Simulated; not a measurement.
# KRb2GaF6: normal modes, part 2 of 3

The task, for KRb2GaF6: relax the cell and compute the harmonic modes.

DFT PBEsol, scalar-relativistic, plane waves, PAW. Earlier steps stand in the parts before.

## (3) Full relaxation

The input, input.yaml:

```yaml
crystal:
  lattice:
    - [0.0, 4.3785476729, 4.3785476729]
    - [4.3785476729, 0.0, 4.3785476729]
    - [4.3785476729, 4.3785476729, 0.0]
  atoms:
    - { symbol: K, position: [0.5, 0.5, 0.5] }
    - { symbol: Rb, position: [0.75, 0.75, 0.75] }
    - { symbol: Rb, position: [0.25, 0.25, 0.25] }
    - { symbol: Ga, position: [0.0, 0.0, 0.0] }
    - { symbol: F, position: [0.78344095, 0.21655905, 0.78344095] }
    - { symbol: F, position: [0.21655905, 0.21655905, 0.78344095] }
    - { symbol: F, position: [0.78344095, 0.78344095, 0.21655905] }
    - { symbol: F, position: [0.78344095, 0.21655905, 0.21655905] }
    - { symbol: F, position: [0.21655905, 0.78344095, 0.21655905] }
    - { symbol: F, position: [0.21655905, 0.78344095, 0.78344095] }
basis:
  ecutwfc: 420
kpoints:
  mp_grid: { grid: [6, 6, 6] }
hamiltonian:
  xc: pbesol
scf:
  occupations: { method: gaussian, width: 0.02 }
output:
  forces: true
  stress: true
  eigenvalues: true
relax:
  adjacent_minimum: "off"
  f_tol: 0.005
  max_steps: 80
  cell: { stress_tol: 0.05 }
```

Started as:

```sh
$ dft run input.yaml --threads 2 --pin off --max-ram 5120MiB --backend cpu --events-out ev --progress --plain --runs-dir out
```

The log of the run:

```text
Warning: RAYON_NUM_THREADS=2 ignored (pool sized by the plan → 2); use --threads N
Engine: dft, x86_64-unknown-linux-gnu
Pseudopotentials: kind: paw
Pseudopotential: K, paw, valence charge 9, recommended cutoff 420 eV (normal), K.paw
Pseudopotential: Rb, paw, valence charge 9, recommended cutoff 420 eV (normal), Rb.paw
Pseudopotential: Ga, paw, valence charge 13, recommended cutoff 420 eV (normal), Ga.paw
Pseudopotential: F, paw, valence charge 7, recommended cutoff 420 eV (normal), F.paw
Functional definition: PBEsol
  exchange = pbesol_x
  correlation = pbesol_c
Crystal: 10 atoms, lattice volume = 167.888 Å³
Basis set: ecut = 420 eV, 3287 PW (Γ), exchange–correlation on 90×90×90 points (8 copies of the dense FFT grid, shifted against one another)
Bands: 51, of which v1, the nominal top of the filled ones, is band 41 counted from 1 (40 counted from 0)
Symmetry: 48 space group operations
Space group: Fm-3m (ITA 225), of the structure as read, at distance tolerance 5.5e-5 Å
k-points: 16 of 216
Non-local potential: K, projectors of the file, l = 0: 3, l = 1: 2, l = 2: 2
Non-local potential: Rb, projectors of the file, l = 0: 3, l = 1: 2, l = 2: 2
Non-local potential: Ga, projectors of the file, l = 0: 2, l = 1: 2, l = 2: 3, l = 3: 1
Non-local potential: F, projectors of the file, l = 0: 2, l = 1: 2, l = 2: 1
PAW form: soft (Blöchl's): semilocal exchange-correlation on the pseudo side does not see the compensation charge
PAW frozen core: K, regenerated for the run's functional, and the local potential with it (the file was generated under x = pbe(κ = 0.804, μ = 0.2195149727645171), c = pbe(β = 0.06672455060314922))
PAW frozen core: Rb, regenerated for the run's functional, and the local potential with it (the file was generated under x = pbe(κ = 0.804, μ = 0.2195149727645171), c = pbe(β = 0.06672455060314922))
PAW frozen core: Ga, regenerated for the run's functional, and the local potential with it (the file was generated under x = pbe(κ = 0.804, μ = 0.2195149727645171), c = pbe(β = 0.06672455060314922))
PAW frozen core: F, regenerated for the run's functional, and the local potential with it (the file was generated under x = pbe(κ = 0.804, μ = 0.2195149727645171), c = pbe(β = 0.06672455060314922))
PAW one-centre angular grid: K, 110 points (default); XC on 64 Gauss nodes
PAW one-centre angular grid: Rb, 110 points (default); XC on 64 Gauss nodes
PAW one-centre angular grid: Ga, 590 points (default); XC on 64 Gauss nodes
PAW one-centre angular grid: F, 110 points (default); XC on 64 Gauss nodes
Initial density: superposition of atomic densities (neutral atoms: chi_scale 0, normalization atom), corrected by the library's trained network
Initial wavefunctions: pseudopotential atomic-orbital guess
Functional: x = pbesol(κ = 0.804, μ = 0.12345679012345678), c = pbesol(β = 0.046)
SCF iter   1: F=—  HF=-16507.340975 eV  |F-HF|=—  |Δ(HF+E_count)|=         —  Δρ=1.19e-2  dr2=1.50e-1  ethr=1.77e-3  ⟨swp⟩=7.4  Hψ=3689  notcnv=0  defer=4
preconditioner: auto → Resta (q_TF=auto, 2.421 Å⁻¹)  ε∞=3.1  [insulator: Δε(μ)=6.014 eV  Ē_g=17.952 eV  σ=0.020 eV  W_gap=1.00  n_scr=50 (ndim 8)  ℏωp=26.0 eV  f_vac=0.104  D(μ)=0.00/eV (n_scr^D=0)  ε∞_Penn≈3.1]
SCF iter   2: F=—  HF=-16507.297083 eV  |F-HF|=—  |Δ(HF+E_count)|=   4.39e-2  Δρ=2.33e-3  dr2=3.37e-3  ethr=1.83e-4  ⟨swp⟩=2.1  Hψ=1628  notcnv=0  defer=70
SCF iter   3: F=—  HF=-16507.296558 eV  |F-HF|=—  |Δ(HF+E_count)|=   5.25e-4  Δρ=7.59e-4  dr2=6.44e-4  ethr=4.10e-6  ⟨swp⟩=2.1  Hψ=1419  notcnv=0  defer=70
SCF iter   4: F=—  HF=-16507.296743 eV  |F-HF|=—  |Δ(HF+E_count)|=   1.85e-4  Δρ=2.39e-4  dr2=5.56e-5  ethr=7.85e-7  ⟨swp⟩=2.0  Hψ=1299  notcnv=0  defer=70
SCF iter   5: F=—  HF=-16507.296854 eV  |F-HF|=—  |Δ(HF+E_count)|=   1.11e-4  Δρ=6.40e-5  dr2=4.98e-6  ethr=6.79e-8  ⟨swp⟩=2.0  Hψ=1196  notcnv=0  defer=70
SCF iter   6: F=—  HF=-16507.296863 eV  |F-HF|=—  |Δ(HF+E_count)|=   9.61e-6  Δρ=1.37e-5  dr2=3.39e-7  ethr=6.07e-9  ⟨swp⟩=2.0  Hψ=1176  notcnv=0  defer=70
SCF iter   7: F=-16507.296864 eV  HF=-16507.296864 eV  |F-HF|=7.10e-9  |Δ(HF+E_count)|=   5.13e-7  Δρ=2.84e-6  dr2=1.04e-8  ethr=1.22e-10  ⟨swp⟩=9.8  Hψ=4005  notcnv=0
SCF 1 converged in 7 iterations: F = -16507.296864 eV  dr2 = 1.04e-8
relax step   1: F+E_penalty+E_count = -16507.29686381 eV  Δ(F+E_penalty+E_count) = +0.000e0 eV  max|allowed force component| = 1.020e-1 eV/Å  Δτ_max = 0.0000 Å  P = +0.740 GPa  Ω = 167.888 Å³  (7 SCF iters, dr2 threshold 1.00e-7 eV, accepted)
Crystal: 10 atoms, lattice volume = 169.542 Å³
Initial density: handed on by an earlier stage of this run
Initial wavefunctions: those handed on with the density
iter 1 solved again at ethr=1.11e-6 eV; its pass at ethr=3.10e-3 eV (dr2=9.13e-4 eV) is discarded
SCF iter   1: F=—  HF=-16507.296197 eV  |F-HF|=—  |Δ(HF+E_count)|=         —  Δρ=8.59e-4  dr2=1.20e-3  ethr=1.11e-6  ⟨swp⟩=2.1  Hψ=3377  notcnv=0
preconditioner: auto → Resta (q_TF=auto, 2.417 Å⁻¹)  ε∞=3.1  [insulator: Δε(μ)=6.144 eV  Ē_g=17.989 eV  σ=0.020 eV  W_gap=1.00  n_scr=50 (ndim 8)  ℏωp=25.8 eV  f_vac=0.102  D(μ)=0.00/eV (n_scr^D=0)  ε∞_Penn≈3.1]
SCF iter   2: F=—  HF=-16507.295803 eV  |F-HF|=—  |Δ(HF+E_count)|=   3.94e-4  Δρ=4.25e-4  dr2=2.17e-4  ethr=1.11e-6  ⟨swp⟩=2.0  Hψ=1335  notcnv=0
SCF iter   3: F=—  HF=-16507.295726 eV  |F-HF|=—  |Δ(HF+E_count)|=   7.74e-5  Δρ=1.81e-4  dr2=6.76e-5  ethr=2.64e-7  ⟨swp⟩=3.0  Hψ=1489  notcnv=0
SCF iter   4: F=—  HF=-16507.295701 eV  |F-HF|=—  |Δ(HF+E_count)|=   2.42e-5  Δρ=4.54e-5  dr2=2.50e-6  ethr=8.25e-8  ⟨swp⟩=2.0  Hψ=1266  notcnv=0
SCF iter   5: F=-16507.295702 eV  HF=-16507.295702 eV  |F-HF|=1.81e-7  |Δ(HF+E_count)|=   9.86e-7  Δρ=1.30e-5  dr2=1.95e-7  ethr=1.22e-9  ⟨swp⟩=6.8  Hψ=3799  notcnv=0
SCF 2 converged in 5 iterations: F = -16507.295702 eV  dr2 = 1.95e-7
relax step   2: F+E_penalty+E_count = -16507.29570212 eV  Δ(F+E_penalty+E_count) = +1.162e-3 eV  max|allowed force component| = 6.830e-2 eV/Å  Δτ_max = 0.0022 Å  P = +0.197 GPa  Ω = 169.542 Å³  energy of the carried Pulay correction = -4.851e-3 eV  (5 SCF iters, dr2 threshold 1.00e-6 eV, accepted)
Crystal: 10 atoms, lattice volume = 169.696 Å³
iter 1 solved again at ethr=2.25e-7 eV; its pass at ethr=3.10e-3 eV (dr2=1.84e-4 eV) is discarded
SCF iter   1: F=—  HF=-16507.296026 eV  |F-HF|=—  |Δ(HF+E_count)|=         —  Δρ=5.93e-4  dr2=1.80e-4  ethr=2.25e-7  ⟨swp⟩=3.2  Hψ=2967  notcnv=0
preconditioner: auto → Resta (q_TF=auto, 2.417 Å⁻¹)  ε∞=3.1  [insulator: Δε(μ)=6.106 eV  Ē_g=17.980 eV  σ=0.020 eV  W_gap=1.00  n_scr=50 (ndim 8)  ℏωp=25.8 eV  f_vac=0.101  D(μ)=0.00/eV (n_scr^D=0)  ε∞_Penn≈3.1]
SCF iter   2: F=—  HF=-16507.295979 eV  |F-HF|=—  |Δ(HF+E_count)|=   4.79e-5  Δρ=2.70e-4  dr2=2.84e-5  ethr=2.19e-7  ⟨swp⟩=2.0  Hψ=1328  notcnv=0
SCF iter   3: F=—  HF=-16507.295975 eV  |F-HF|=—  |Δ(HF+E_count)|=   3.88e-6  Δρ=1.02e-4  dr2=3.77e-6  ethr=3.47e-8  ⟨swp⟩=2.0  Hψ=1104  notcnv=0
SCF iter   4: F=-16507.295974 eV  HF=-16507.295974 eV  |F-HF|=1.44e-8  |Δ(HF+E_count)|=   3.43e-7  Δρ=1.21e-5  dr2=1.35e-7  ethr=3.56e-10  ⟨swp⟩=4.4  Hψ=3700  notcnv=0
SCF 3 converged in 4 iterations: F = -16507.295974 eV  dr2 = 1.35e-7
relax step   3: F+E_penalty+E_count = -16507.29597428 eV  Δ(F+E_penalty+E_count) = -2.722e-4 eV  max|allowed force component| = 3.249e-4 eV/Å  Δτ_max = 0.0031 Å  P = +0.001 GPa  Ω = 169.696 Å³  energy of the carried Pulay correction = -5.302e-3 eV  (4 SCF iters, dr2 threshold 2.92e-7 eV, accepted)
Initial wavefunctions: pseudopotential atomic-orbital guess (no wavefunctions were taken with the density)
iter 1 solved again at ethr=6.42e-8 eV; its pass at ethr=3.10e-3 eV (dr2=5.26e-5 eV) is discarded
SCF iter   1: F=—  HF=-16507.301325 eV  |F-HF|=—  |Δ(HF+E_count)|=         —  Δρ=1.51e-4  dr2=3.41e-6  ethr=6.42e-8  ⟨swp⟩=3.6  Hψ=6188  notcnv=0
preconditioner: auto → Resta (q_TF=auto, 2.417 Å⁻¹)  ε∞=3.1  [insulator: Δε(μ)=6.109 eV  Ē_g=17.981 eV  σ=0.020 eV  W_gap=1.00  n_scr=50 (ndim 8)  ℏωp=25.8 eV  f_vac=0.101  D(μ)=0.00/eV (n_scr^D=0)  ε∞_Penn≈3.1]
SCF iter   2: F=—  HF=-16507.301687 eV  |F-HF|=—  |Δ(HF+E_count)|=   3.62e-4  Δρ=7.04e-5  dr2=9.56e-7  ethr=4.15e-9  ⟨swp⟩=2.0  Hψ=1424  notcnv=0
SCF iter   3: F=—  HF=-16507.301752 eV  |F-HF|=—  |Δ(HF+E_count)|=   6.54e-5  Δρ=3.04e-5  dr2=1.27e-7  ethr=1.17e-9  ⟨swp⟩=3.0  Hψ=1428  notcnv=0
SCF iter   4: F=—  HF=-16507.301766 eV  |F-HF|=—  |Δ(HF+E_count)|=   1.38e-5  Δρ=1.54e-6  dr2=2.53e-9  ethr=1.55e-10  ⟨swp⟩=2.0  Hψ=1328  notcnv=0
SCF iter   5: F=—  HF=-16507.301766 eV  |F-HF|=—  |Δ(HF+E_count)|=   3.38e-9  Δρ=5.81e-7  dr2=8.70e-10  ethr=3.09e-12  ⟨swp⟩=2.0  Hψ=1264  notcnv=0
SCF iter   6: F=—  HF=-16507.301766 eV  |F-HF|=—  |Δ(HF+E_count)|=   2.57e-9  Δρ=2.24e-7  dr2=1.44e-10  ethr=1.06e-12  ⟨swp⟩=2.0  Hψ=1155  notcnv=0
SCF iter   7: F=-16507.301766 eV  HF=-16507.301766 eV  |F-HF|=0.00e0  |Δ(HF+E_count)|=  3.02e-10  Δρ=4.68e-8  dr2=5.81e-12  ethr=1.00e-12  ⟨swp⟩=4.6  Hψ=2576  notcnv=0
SCF 4 converged in 7 iterations: F = -16507.301766 eV  dr2 = 5.81e-12
relax step   4: F+E_penalty+E_count = -16507.30176579 eV  Δ(F+E_penalty+E_count) = -5.792e-3 eV  max|allowed force component| = 2.814e-4 eV/Å  Δτ_max = 0.0000 Å  P = +0.068 GPa  Ω = 169.696 Å³  stress off target by 6.75e-2 GPa  SCF on the basis re-selected at this cell (its energy is not comparable with the rows above)  (7 SCF iters)
basis re-selected at this cell: Δ(F+E_penalty+E_count) = -5.792e-3 eV, ΔP = +0.067 GPa vs the last step (what re-selecting the basis moved, of the pressure what is left beyond the Pulay correction that the steps carried, after the strain that the cell walked since its last selection, with what the two solves' SCF thresholds leave and, on support functions, any second-order correction that the steps lacked; it is no measure of the basis error at this ecutwfc). This SCF's stress stands 6.75e-2 GPa from its target on what of the cell is left free (relax.cell.stress_tol is 5.00e-2 GPa) and its largest allowed force component is 2.81e-4 eV/Å (relax.f_tol is 5.00e-3 eV/Å): not within both, so this SCF does not close the relaxation
Crystal: 10 atoms, lattice volume = 169.942 Å³
iter 1 solved again at ethr=3.43e-8 eV; its pass at ethr=3.10e-3 eV (dr2=2.82e-5 eV) is discarded
SCF iter   1: F=—  HF=-16507.300972 eV  |F-HF|=—  |Δ(HF+E_count)|=         —  Δρ=1.58e-4  dr2=3.22e-5  ethr=3.43e-8  ⟨swp⟩=2.2  Hψ=3061  notcnv=0
preconditioner: auto → Resta (q_TF=auto, 2.416 Å⁻¹)  ε∞=3.1  [insulator: Δε(μ)=6.104 eV  Ē_g=17.976 eV  σ=0.020 eV  W_gap=1.00  n_scr=50 (ndim 8)  ℏωp=25.8 eV  f_vac=0.101  D(μ)=0.00/eV (n_scr^D=0)  ε∞_Penn≈3.1]
SCF iter   2: F=—  HF=-16507.300973 eV  |F-HF|=—  |Δ(HF+E_count)|=   1.63e-6  Δρ=7.64e-5  dr2=5.12e-6  ethr=3.43e-8  ⟨swp⟩=2.0  Hψ=1328  notcnv=0
SCF iter   3: F=—  HF=-16507.301104 eV  |F-HF|=—  |Δ(HF+E_count)|=   1.30e-4  Δρ=3.42e-5  dr2=1.64e-6  ethr=6.25e-9  ⟨swp⟩=3.0  Hψ=1502  notcnv=0
SCF iter   4: F=—  HF=-16507.301103 eV  |F-HF|=—  |Δ(HF+E_count)|=   5.85e-7  Δρ=6.83e-6  dr2=5.91e-8  ethr=2.00e-9  ⟨swp⟩=2.0  Hψ=1246  notcnv=0
SCF iter   5: F=—  HF=-16507.301103 eV  |F-HF|=—  |Δ(HF+E_count)|=   2.08e-8  Δρ=2.92e-6  dr2=8.75e-9  ethr=1.39e-11  ⟨swp⟩=5.9  Hψ=3232  notcnv=0
SCF iter   6: F=-16507.301103 eV  HF=-16507.301103 eV  |F-HF|=4.80e-10  |Δ(HF+E_count)|=   5.60e-9  Δρ=6.73e-7  dr2=5.39e-10  ethr=1.07e-11  ⟨swp⟩=4.0  Hψ=2622  notcnv=0
SCF 5 converged in 6 iterations: F = -16507.301103 eV  dr2 = 5.39e-10
relax step   5: F+E_penalty+E_count = -16507.30110294 eV  Δ(F+E_penalty+E_count) = +6.629e-4 eV  max|allowed force component| = 2.011e-5 eV/Å  Δτ_max = 0.0006 Å  P = +0.006 GPa  Ω = 169.942 Å³  energy of the carried Pulay correction = -7.196e-4 eV  (6 SCF iters, dr2 threshold 1.14e-8 eV, accepted)
iter 1 solved again at ethr=4.85e-8 eV; its pass at ethr=3.10e-3 eV (dr2=3.98e-5 eV) is discarded
SCF iter   1: F=—  HF=-16507.301448 eV  |F-HF|=—  |Δ(HF+E_count)|=         —  Δρ=9.38e-6  dr2=2.21e-8  ethr=4.85e-8  ⟨swp⟩=3.6  Hψ=6188  notcnv=0
preconditioner: auto → Resta (q_TF=auto, 2.416 Å⁻¹)  ε∞=3.1  [insulator: Δε(μ)=6.101 eV  Ē_g=17.975 eV  σ=0.020 eV  W_gap=1.00  n_scr=50 (ndim 8)  ℏωp=25.8 eV  f_vac=0.101  D(μ)=0.00/eV (n_scr^D=0)  ε∞_Penn≈3.1]
SCF iter   2: F=—  HF=-16507.301583 eV  |F-HF|=—  |Δ(HF+E_count)|=   1.35e-4  Δρ=4.03e-6  dr2=5.71e-9  ethr=2.69e-11  ⟨swp⟩=2.9  Hψ=1638  notcnv=0
SCF iter   3: F=—  HF=-16507.301583 eV  |F-HF|=—  |Δ(HF+E_count)|=   4.15e-9  Δρ=1.51e-6  dr2=5.55e-10  ethr=6.96e-12  ⟨swp⟩=2.0  Hψ=1180  notcnv=0
SCF iter   4: F=-16507.301583 eV  HF=-16507.301583 eV  |F-HF|=1.82e-11  |Δ(HF+E_count)|=  6.15e-10  Δρ=1.22e-7  dr2=2.45e-11  ethr=1.00e-12  ⟨swp⟩=6.2  Hψ=3215  notcnv=0
SCF 6 converged in 4 iterations: F = -16507.301583 eV  dr2 = 2.45e-11
relax step   6: F+E_penalty+E_count = -16507.30158277 eV  Δ(F+E_penalty+E_count) = -4.798e-4 eV  max|allowed force component| = 6.024e-5 eV/Å  Δτ_max = 0.0000 Å  P = +0.010 GPa  Ω = 169.942 Å³  stress off target by 9.75e-3 GPa  SCF on the basis re-selected at this cell (its energy is not comparable with the rows above)  (4 SCF iters)
basis re-selected at this cell: Δ(F+E_penalty+E_count) = -4.798e-4 eV, ΔP = +0.004 GPa vs the last step (what re-selecting the basis moved, of the pressure what is left beyond the Pulay correction that the steps carried, after the strain that the cell walked since its last selection, with what the two solves' SCF thresholds leave and, on support functions, any second-order correction that the steps lacked; it is no measure of the basis error at this ecutwfc). This SCF's stress stands 9.75e-3 GPa from its target on what of the cell is left free (relax.cell.stress_tol is 5.00e-2 GPa) and its largest allowed force component is 6.02e-5 eV/Å (relax.f_tol is 5.00e-3 eV/Å): within both
SCF converged after 4 iterations
Free energy (F): -16507.301583 eV
Harris-Foulkes:  -16507.301583 eV  (|F-HF|=1.82e-11)
Internal energy: -16507.301583 eV  (E = F + TS)
E sigma→0 (E₀):  -16507.301583 eV
Fermi energy:    4.876424 eV
--- Per-component energies (eV) ---
  E_band       = -508.174706
  E_kinetic    = 1995.569934
  E_local      = -8108.274575  (includes V_loc(G=0)·N_el)
  E_nonlocal   = 1242.613423
  E_hartree    = 3199.575307
  E_xc         = -932.519165
  E_vxc        = -1103.600122  (∫ρ·V_xc dr)
  E_paw        = -9024.550558  (= ΣΔE_a)
  E_vpaw       = -933.646106  (= ΣTr[D̂ρ^β])
  E_aug_tail   = 0.011976  (compensation charges beyond the density's cutoff)
  E_ewald      = -4881.200784
  E_core_change = 1.472860  (= ΣΔE_core)
  E_smearing   = -0.000000  (= −TS)
  E_closure    = 0.000000  (closes the sum)
  Σ components = -16507.301583   (vs F -16507.301583, Δ=0.00e0)
--- Forces (eV/Å), atoms counted from 1 ---
  atom   1  K     -0.00000000     0.00000000     0.00000000
  atom   2  Rb     0.00000000    -0.00000000    -0.00000000
  atom   3  Rb    -0.00000000     0.00000000     0.00000000
  atom   4  Ga     0.00000000    -0.00000000     0.00000000
  atom   5  F      0.00000000    -0.00006024     0.00000000
  atom   6  F      0.00000000    -0.00000000     0.00006024
  atom   7  F     -0.00000000     0.00000000    -0.00006024
  atom   8  F      0.00006024     0.00000000    -0.00000000
  atom   9  F     -0.00000000     0.00006024    -0.00000000
  atom  10  F     -0.00006024    -0.00000000     0.00000000
  max |Σ_I F_I| component: 3.97e-18 eV/Å
--- Stress (GPa, compression-positive) ---
        0.009753      -0.000000      -0.000000
       -0.000000       0.009753      -0.000000
       -0.000000      -0.000000       0.009753
  P = ⅓ Tr σ = 0.0098 GPa (0.098 kbar)
--- Band table (eV; the first three rows and the last of 16) ---
  k-point 0: bands = ["-23.3784", "-20.9535", "-20.9078", "-18.1368", "-17.6566", "-17.6566", "-17.6566", "-17.5520", "-17.5520", "-8.7935", "-8.7935", "-8.7935", "-8.7351", "-8.7351", "-7.0611", "-7.0611", "-7.0611", "-5.2111", "-5.2111", "-5.2111", "-5.0078", "-5.0078", "-5.0078", "-2.6660", "-0.3851", "-0.3851", "-0.3851", "0.5930", "0.5930", "0.5930", "1.2199", "1.2199", "1.2772", "1.2772", "1.2772", "1.4224", "1.4224", "1.4224", "1.8259", "1.8259", "1.8259", "7.9269", "10.9452", "10.9452", "11.5564", "11.5564", "11.5564", "11.8341", "12.3912", "12.3912", "12.3912"]
  k-point 1: bands = ["-23.3779", "-20.9495", "-20.9098", "-18.1507", "-17.6520", "-17.6520", "-17.6481", "-17.5571", "-17.5571", "-8.7931", "-8.7931", "-8.7926", "-8.7451", "-8.7451", "-7.0707", "-7.0412", "-7.0412", "-5.1908", "-5.1908", "-5.1691", "-5.0139", "-5.0139", "-5.0033", "-2.5884", "-0.4692", "-0.4410", "-0.4410", "0.5455", "0.5972", "0.5972", "1.2331", "1.2331", "1.2596", "1.2596", "1.2943", "1.3036", "1.4335", "1.4335", "1.7973", "1.7973", "1.8062", "8.2332", "11.1175", "11.1175", "11.3906", "11.7068", "11.7068", "11.9472", "12.3750", "12.4003", "12.4003"]
  k-point 2: bands = ["-23.3770", "-20.9391", "-20.9160", "-18.1774", "-17.6410", "-17.6410", "-17.6323", "-17.5692", "-17.5692", "-8.7926", "-8.7926", "-8.7910", "-8.7644", "-8.7644", "-7.0908", "-7.0018", "-7.0018", "-5.1400", "-5.1400", "-5.0784", "-5.0362", "-5.0362", "-4.9940", "-2.4189", "-0.6576", "-0.5446", "-0.5446", "0.4565", "0.6073", "0.6073", "1.0756", "1.1575", "1.1575", "1.3092", "1.3092", "1.3338", "1.4618", "1.4618", "1.7454", "1.7454", "1.7629", "8.9965", "10.9761", "11.5784", "11.5784", "12.0423", "12.0423", "12.0949", "12.2519", "12.3789", "12.3789"]
  k-point 15: bands = ["-23.3761", "-20.9289", "-20.9211", "-18.1833", "-17.6594", "-17.6534", "-17.6429", "-17.5615", "-17.5485", "-8.7909", "-8.7908", "-8.7905", "-8.7553", "-8.7388", "-7.0498", "-7.0408", "-7.0333", "-5.1253", "-5.0897", "-5.0818", "-5.0161", "-4.9676", "-4.9444", "-2.5250", "-0.6122", "-0.4343", "-0.4281", "0.3130", "0.5238", "0.6525", "1.1065", "1.1538", "1.1784", "1.2101", "1.2157", "1.2724", "1.2931", "1.3902", "1.5675", "1.6549", "1.7712", "9.9159", "10.7822", "11.1888", "11.5525", "11.9172", "12.4933", "12.5577", "12.7599", "13.0424", "13.3551"]
--- Relaxed structure (4 steps of the walk, 4 accepted, 2 SCFs on fresh bases) ---
  F+E_penalty+E_count = -16507.30158277 eV   max|allowed force component| = 6.024e-5 eV/Å   (the final SCF, on the basis selected at the relaxed cell)
  cell:  # Å, volume = 169.9424 Å³
    - [1.2738430082238973e-34, 4.396333341817714, 4.396333341817714]
    - [4.396333341817714, -1.2220931360148013e-34, 4.396333341817714]
    - [4.396333341817714, 4.396333341817714, -1.4768617376595814e-34]
  atoms:
    - { symbol: K, position: [0.5000000000000001, 0.5000000000000001, 0.5000000000000001] }
    - { symbol: Rb, position: [0.7500000000000001, 0.7500000000000001, 0.7500000000000001] }
    - { symbol: Rb, position: [0.25000000000000006, 0.25000000000000006, 0.25000000000000006] }
    - { symbol: Ga, position: [-4.95233695499499e-21, 1.4857010864985013e-20, -4.952336954995056e-21] }
    - { symbol: F, position: [0.7834078528594977, 0.21659214714050257, 0.7834078528594975] }
    - { symbol: F, position: [0.21659214714050243, 0.21659214714050243, 0.7834078528594978] }
    - { symbol: F, position: [0.7834078528594977, 0.7834078528594977, 0.21659214714050257] }
    - { symbol: F, position: [0.7834078528594978, 0.21659214714050246, 0.21659214714050246] }
    - { symbol: F, position: [0.21659214714050246, 0.7834078528594978, 0.21659214714050246] }
    - { symbol: F, position: [0.21659214714050257, 0.7834078528594977, 0.7834078528594975] }
```

It took 12 s on 2 threads of Intel Xeon 6975P-C (Granite Rapids), shared host; peak memory 0.61 GiB.

Step by step:

```
step  E - E(step 1) (eV/cell)  largest force component (eV/Å)  pressure (GPa)  volume (Å³)
   1                   0.0000                          0.1020            0.74       167.89
   2                   0.0012                          0.0683            0.20       169.54
   3                   0.0009                          0.0003            0.00       169.70
   4                  -0.0049                          0.0003            0.07       169.70
   5                  -0.0042                          0.0000            0.01       169.94
   6                  -0.0047                          0.0001            0.01       169.94
```

Step 1 is the start. Steps 4, 6 each repeat the geometry before them on a plane-wave basis chosen anew, so the energy can jump there without any move.

Lengths and angles in the start's conventional setting:

|  | before | after | change |
| --- | --- | --- | --- |
| a (Å) | 8.757 | 8.793 | +0.4 % |
| b (Å) | 8.757 | 8.793 | +0.4 % |
| c (Å) | 8.757 | 8.793 | +0.4 % |
| volume (Å³/atom) | 16.79 | 16.99 | +1.2 % |
| shortest distance (Å) | 1.896 | 1.904 | +0.4 % |
| space group (0.01 Å) | Fm-3m | Fm-3m | same |

Forces and stress were held to the start's 48 operations: a distortion of lower symmetry was not tested.

(Continued in part 3 of 3.)
